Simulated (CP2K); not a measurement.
# AsH3 (arsine): B3LYP/6-31G(d) (spherical functions)

What is the vertical singlet–triplet gap of AsH3 (arsine) at B3LYP/6-31G* (spherical functions)? 

The results are computed with CP2K 2026.2.

**What was measured.**

From NIST CCCBDB, for the gas: dipole moment 0.2 D.

The runs below are set against these values where they give the same quantity.

## (1) The molecule

AsH3: 4 atoms, total charge 0, spin state singlet. As SMILES, `[AsH3]`. The coordinates come from a PBE0-D4/def2-TZVP relaxation.

Bond lengths: As1–H2 1.522 Å, As1–H3 1.522 Å, As1–H4 1.522 Å. Angles: H2–As1–H3 92.0°, H2–As1–H4 92.0°, H3–As1–H4 92.0°.

## (2) A single-point energy at B3LYP/6-31G(d) (spherical functions)

molecule.xyz reads:

```xyz
4

As    -0.215800     0.487600    -0.346000
H      0.349900     0.630300     1.059400
H     -1.068000    -0.705500     0.061100
H      0.933900    -0.412500    -0.774500
```

job.inp reads:

```
&GLOBAL
    PROJECT_NAME job
    RUN_TYPE ENERGY
    PRINT_LEVEL MEDIUM
&END GLOBAL

&FORCE_EVAL
    METHOD Quickstep
    &DFT
        BASIS_SET_FILE_NAME ./6_31gs.basis
        POTENTIAL_FILE_NAME POTENTIAL
        # Quickstep
        &QS
            METHOD GAPW
            EPS_DEFAULT 1.0E-10
        &END QS
        &MGRID
            CUTOFF 280
            REL_CUTOFF 50
            NGRIDS 4
        &END MGRID
        # cluster boundary conditions
        &POISSON
            PERIODIC NONE
            POISSON_SOLVER MULTIPOLE
        &END POISSON
        &SCF
            SCF_GUESS ATOMIC
            EPS_SCF 1.0E-05
            MAX_SCF 40
            &OT
                MINIMIZER DIIS
                PRECONDITIONER FULL_ALL
            &END OT
            &OUTER_SCF
                EPS_SCF 1.0E-05
                MAX_SCF 5
            &END OUTER_SCF
        &END SCF
        &XC
            &XC_FUNCTIONAL
                &HYB_GGA_XC_B3LYP
                &END HYB_GGA_XC_B3LYP
            &END XC_FUNCTIONAL
            # exact exchange
            &HF
                FRACTION 0.2
                &SCREENING
                    EPS_SCHWARZ 1.0E-10
                &END SCREENING
                &MEMORY
                    MAX_MEMORY 1050
                &END MEMORY
            &END HF
        &END XC
        # extra output
        &PRINT
            &MOMENTS
                PERIODIC F
                REFERENCE COM
                MAX_MOMENT 1
            &END MOMENTS
            &MO_CUBES
                NLUMO 2
                NHOMO -1
                WRITE_CUBE F
            &END MO_CUBES
            &LOWDIN ON
            &END LOWDIN
            &HIRSHFELD OFF
            &END HIRSHFELD
            &MO_MOLDEN ON
                NDIGITS 8
                NLUMO 2
            &END MO_MOLDEN
        &END PRINT
    &END DFT
    &SUBSYS
        # box in angstrom
        &CELL
            ABC 9 8.3 8.8
            PERIODIC NONE
        &END CELL
        &TOPOLOGY
            COORD_FILE_NAME molecule.xyz
            COORD_FILE_FORMAT XYZ
            &CENTER_COORDINATES
            &END CENTER_COORDINATES
        &END TOPOLOGY
        &KIND As
            BASIS_SET 6-31Gs
            POTENTIAL ALL
            LEBEDEV_GRID 194
            RADIAL_GRID 100
        &END KIND
        &KIND H
            BASIS_SET 6-31Gs
            POTENTIAL ALL
            LEBEDEV_GRID 194
            RADIAL_GRID 100
        &END KIND
    &END SUBSYS
&END FORCE_EVAL
```

On the command line:

```
$ OMP_NUM_THREADS=1 cp2k.psmp -i job.inp -o job.out
```

Standard output, shortened:

```text
CP2K| version string:                                       CP2K version 2026.2
[...]
 GLOBAL| Method name                                                        CP2K
[...]
 GLOBAL| Run type                                                         ENERGY
[...]
 DFT| Spin restricted Kohn-Sham (RKS) calculation                            RKS
 DFT| Multiplicity                                                             1
[...]
 DFT| Charge                                                                   0
[...]
 FUNCTIONAL| HYB_GGA_XC_B3LYP:
[...]
 QS| Method:                                                                GAPW
[...]
 QS| Density cutoff [a.u.]:                                                140.0
[...]
 QS| Relative density cutoff [a.u.]:                                        25.0
[...]
                             - Atoms:                                          4
[...]
                             - Spherical basis functions:                     38
[...]
 Number of electrons:                                                         36
[...]
     1 OT DIIS     0.15E+00    2.6     0.59607447     -2208.3345899919 -2.21E+03
[...]
     3 OT DIIS     0.15E+00    0.9     0.00000996     -2237.4135209796 -1.43E-07
  *** SCF run converged in     3 steps ***
[...]
  Overlap energy of the core charge distribution:               0.00000844085971
  Self energy of the core charge distribution:               -595.00301464921063
  Core Hamiltonian energy:                                  -1811.26811283834309
  Hartree energy:                                              77.55510205634135
  Exchange-correlation energy:                                 -7.71019985132768
  Hartree-Fock Exchange energy:                               -16.47322811329424
[...]
                     Mulliken Population Analysis
 #  Atom  Element  Kind  Atomic population                           Net charge
       1     As       1         33.161132                             -0.161132
       2     H        2          0.946594                              0.053406
       3     H        2          0.945814                              0.054186
       4     H        2          0.946460                              0.053540
 # Total charge                             36.000000                 -0.000000
[...]
  Dipole moment [Debye]
    X=  0.2001674E+00 Y= -0.4644971E+00 Z=  0.3258004E+00  Total=      0.6016398
[...]
 HOMO - LUMO gap [eV] :    8.216289
 ENERGY| Total FORCE_EVAL ( QS ) energy [hartree]          -2237.413520979554505
[...]
```

Run time: 41 s. Hardware: 1 thread of Arm Neoverse V2, shared host; peak memory 0.44 GiB.

## (3) The triplet, same level

molecule.inp reads:

```
&FORCE_EVAL
  METHOD QUICKSTEP
  &DFT
    BASIS_SET_FILE_NAME ./6_31gs.basis
    POTENTIAL_FILE_NAME POTENTIAL
    MULTIPLICITY 3
    UKS T
    ! Quickstep
    &QS
      METHOD GAPW
      EPS_DEFAULT 1.0E-10
    &END QS
    ! real-space grids
    &MGRID
      CUTOFF 280
      REL_CUTOFF 50
      NGRIDS 4
    &END MGRID
    ! cluster boundary conditions
    &POISSON
      PERIODIC NONE
      POISSON_SOLVER MULTIPOLE
    &END POISSON
    &SCF
      SCF_GUESS ATOMIC
      EPS_SCF 1.0E-06
      MAX_SCF 60
      ADDED_MOS 3
      &DIAGONALIZATION
        ALGORITHM STANDARD
      &END DIAGONALIZATION
      &MIXING
        METHOD DIRECT_P_MIXING
        ALPHA 0.4
      &END MIXING
    &END SCF
    &XC
      &XC_FUNCTIONAL
        &HYB_GGA_XC_B3LYP
        &END HYB_GGA_XC_B3LYP
      &END XC_FUNCTIONAL
      ! exact exchange
      &HF
        FRACTION 0.2
        &SCREENING
          EPS_SCHWARZ 1.0E-10
        &END SCREENING
        &MEMORY
          MAX_MEMORY 1050
        &END MEMORY
      &END HF
    &END XC
    &PRINT
      &MOMENTS
        PERIODIC F
        REFERENCE COM
        MAX_MOMENT 1
      &END MOMENTS
      &MO ON
        ENERGIES T
        OCCUPATION_NUMBERS T
        NDIGITS 6
        &EACH
          QS_SCF 0
        &END EACH
        ADD_LAST NUMERIC
      &END MO
      &LOWDIN ON
      &END LOWDIN
      &HIRSHFELD OFF
      &END HIRSHFELD
      &MO_MOLDEN ON
        NDIGITS 8
      &END MO_MOLDEN
    &END PRINT
  &END DFT
  &SUBSYS
    ! box in angstrom
    &CELL
      ABC 9 8.3 8.8
      PERIODIC NONE
    &END CELL
    &COORD
      As    -0.215800     0.487600    -0.346000
      H      0.349900     0.630300     1.059400
      H     -1.068000    -0.705500     0.061100
      H      0.933900    -0.412500    -0.774500
    &END COORD
    &TOPOLOGY
      &CENTER_COORDINATES
      &END CENTER_COORDINATES
    &END TOPOLOGY
    &KIND As
      BASIS_SET 6-31Gs
      POTENTIAL ALL
      LEBEDEV_GRID 194
      RADIAL_GRID 100
    &END KIND
    &KIND H
      BASIS_SET 6-31Gs
      POTENTIAL ALL
      LEBEDEV_GRID 194
      RADIAL_GRID 100
    &END KIND
  &END SUBSYS
&END FORCE_EVAL

&GLOBAL
  PROJECT molecule
  RUN_TYPE ENERGY
  PRINT_LEVEL MEDIUM
&END GLOBAL
```

On the command line:

```
$ OMP_NUM_THREADS=1 cp2k.psmp -i molecule.inp -o molecule.out
```

Standard output, shortened:

```text
CP2K| version string:                                       CP2K version 2026.2
[...]
 GLOBAL| Method name                                                        CP2K
[...]
 GLOBAL| Run type                                                         ENERGY
[...]
 DFT| Spin unrestricted (spin-polarized) Kohn-Sham calculation               UKS
 DFT| Multiplicity                                                             3
[...]
 DFT| Charge                                                                   0
[...]
 FUNCTIONAL| HYB_GGA_XC_B3LYP:
[...]
 QS| Method:                                                                GAPW
[...]
 QS| Density cutoff [a.u.]:                                                140.0
[...]
 QS| Relative density cutoff [a.u.]:                                        25.0
[...]
                             - Atoms:                                          4
[...]
                             - Spherical basis functions:                     38
[...]
 Number of electrons:                                                         19
[...]
     1 P_Mix/Diag. 0.40E+00    3.2     0.62032509     -2237.5334348687 -2.24E+03
[...]
    38 DIIS/Diag.  0.14E-06    1.5     0.00000100     -2237.1848771506  3.64E-12
  *** SCF run converged in    38 steps ***
[...]
  Overlap energy of the core charge distribution:               0.00000844085971
  Self energy of the core charge distribution:               -595.00301464921063
  Core Hamiltonian energy:                                  -1811.13783208135783
  Hartree energy:                                              77.57452617885447
  Exchange-correlation energy:                                 -7.69017265354792
  Hartree-Fock Exchange energy:                               -16.47582795086287
[...]
  Ideal and single determinant S**2 :                    2.000000       2.003862
[...]
                     Mulliken Population Analysis
 #  Atom  Element  Kind  Atomic population (alpha,beta) Net charge  Spin moment
       1     As       1        17.258364    15.846081    -0.104445     1.412283
       2     H        2         0.651155     0.346030     0.002814     0.305125
       3     H        2         0.451411     0.452978     0.095611    -0.001567
       4     H        2         0.639070     0.354910     0.006019     0.284160
 # Total charge and spin       19.000000    17.000000    -0.000000     2.000000
[...]
 ENERGY| Total FORCE_EVAL ( QS ) energy [hartree]          -2237.184877150632929
[...]
```

Wall time 60 s (1 thread of Arm Neoverse V2, shared host); peak memory 0.53 GiB.

## (4) Summary of results

At B3LYP/6-31G* (spherical functions):

```
                                        quantity           value
                           singlet: total energy  -2237.41352 Eh
                          singlet: dipole moment          0.60 D
                            singlet: HOMO energy        -7.52 eV
                            singlet: LUMO energy         0.70 eV
                          singlet: HOMO–LUMO gap         8.22 eV
                           triplet: total energy  -2237.18488 Eh
                          triplet: dipole moment          0.25 D
     triplet: HOMO energy (highest over α and β)        -1.67 eV
                                   triplet: ⟨S²⟩           2.004
vertical energy of the triplet above the singlet        6.222 eV
```

What this shows: At this shape the triplet lies 6.22 eV (600 kJ/mol) above the singlet. At B3LYP/6-31G*: The measured dipole moment is 0.20 D (NIST CCCBDB); the computed value is 0.40 D (201 %) too high.
